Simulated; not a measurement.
# GaGeSe3: a trial structure relaxed, part 4 of 4

Where does this trial cell of GaGeSe3 go when cell and atoms are let free?

DFT PBE+D3(BJ), scalar-relativistic, plane waves, PAW.

## 5. Changed: mp_grid.shift [0.5, 0.5, 0.5], occupations.method fermi_dirac, occupations.width 0.005

input.yaml reads:

```yaml
crystal:
  lattice:
    - [3.7170837466, 0.0, 0.0]
    - [-1.8585418733, 3.2190889526, 0.0]
    - [0.0, 0.0, 9.0548032343]
  atoms:
    - { symbol: Ga, position: [0.3333333333, 0.6666666667, 0.5611190633] }
    - { symbol: Ge, position: [0.0, 0.0, 0.9430819889] }
    - { symbol: Se, position: [0.3333333333, 0.6666666667, 0.0984370731] }
    - { symbol: Se, position: [0.6666666667, 0.3333333333, 0.754036797] }
    - { symbol: Se, position: [0.0, 0.0, 0.4210223475] }
basis:
  ecutwfc: 420
kpoints:
  mp_grid: { grid: [12, 12, 4], shift: [0.5, 0.5, 0.5] }
hamiltonian:
  xc: pbe
  dispersion: d3bj
scf:
  occupations: { method: fermi_dirac, width: 0.005 }
output:
  forces: true
  eigenvalues: true
  stress: true
```

The run is started by

```bash
$ dft run input.yaml --threads 1 --pin off --max-ram 2560MiB --backend cpu --events-out ev --progress --plain --runs-dir out
```

The program printed, cut to the lines that bear on the results:

```text
Warning: crystal.symmetry: narrowed to the stabiliser of the k-point mesh — unitary ops 6 → 2; excluded 4 operations that carry a point of the 12×12×4 mesh (shift [0.5, 0.5, 0.5]) off the mesh (the run samples exactly the mesh kpoints.mp_grid names, as under crystal.symmetry.detect: [...]
Warning: RAYON_NUM_THREADS=1 ignored (pool sized by the plan → 1); use --threads N
[...]
Pseudopotentials: kind: paw
Pseudopotential: Ga, paw, valence charge 13, recommended cutoff 420 eV (normal), Ga.paw
Pseudopotential: Ge, paw, valence charge 14, recommended cutoff 420 eV (normal), Ge.paw
[...]
Entropy (-TS):   -0.000011 eV (-0.002 meV/atom)
Fermi energy:    9.162991 eV
[...]
--- Forces (eV/Å), atoms counted from 1 ---
  atom   1  Ga    -0.00065927     0.00038063    -0.01186019
  atom   2  Ge     0.00010038    -0.00005795     0.01472282
  atom   3  Se    -0.00584191     0.00337283     0.03577746
  atom   4  Se     0.00211950    -0.00122369    -0.02173423
  atom   5  Se     0.00427984    -0.00247097    -0.01700628
[...]
--- Stress (GPa, compression-positive) ---
       -0.218600       0.029152      -0.018771
        0.029152      -0.184938       0.010837
       -0.018771       0.010837       0.414983
  P = ⅓ Tr σ = 0.0038 GPa (0.038 kbar)
--- Band table (eV; the first three rows and the last of 156) ---
[...]
```

Run time: 1.8 min. Hardware: 1 thread of Arm Neoverse N1, shared host; peak memory 0.73 GiB.

```tsv
run	ending	energy change	pressure (GPa)	gap (eV)	force (eV/Å)	cycles	time
step 4	converged	0	0.0	0.00	0.00	-	6.7 min
variant	converged	-0.2 meV/atom (σ→0)	0.0	0.00	0.04	7	1.8 min
```

Changing the k-point mesh and smearing moves the energy by -0.2 meV/atom (σ→0 values), and the largest force goes from 0.00 to 0.04 eV/Å. More than one kind of setting changed, and this run alone doesn't tell their shares apart.

## 6. What came out

This closing draws on all 4 parts. Changes of volume or cell count from the first structure of part 1.

| quantity | value |
| --- | --- |
| symmetry at the end (tolerance 0.05 Å) | space group P3m1 (No. 156) |
| conventional cell | a = 3.717 Å, b = 3.717 Å, c = 9.055 Å, α = 90.00°, β = 90.00°, γ = 120.00° |
| volume | 21.67 Å³/atom |
| energy over the elements | -0.36 eV/atom |
| gap on the mesh | none (metal) |

What this shows: The space group P3m1 (No. 156) is kept, and the volume per atom shrinks by 20.7 % from the first guess. A negative formation energy is needed for stability but isn't enough; other structures and compounds were not set against it here. No finished test with a distortion of lower symmetry is shown, so the end may be a saddle point. The log warns that the dispersion term switches its coefficients with the atoms' coordination near these geometries, so kinks or extra dips may come from it and not from the bonding. Spin polarisation is off in the runs that give these values; a magnetic solution could lie lower.
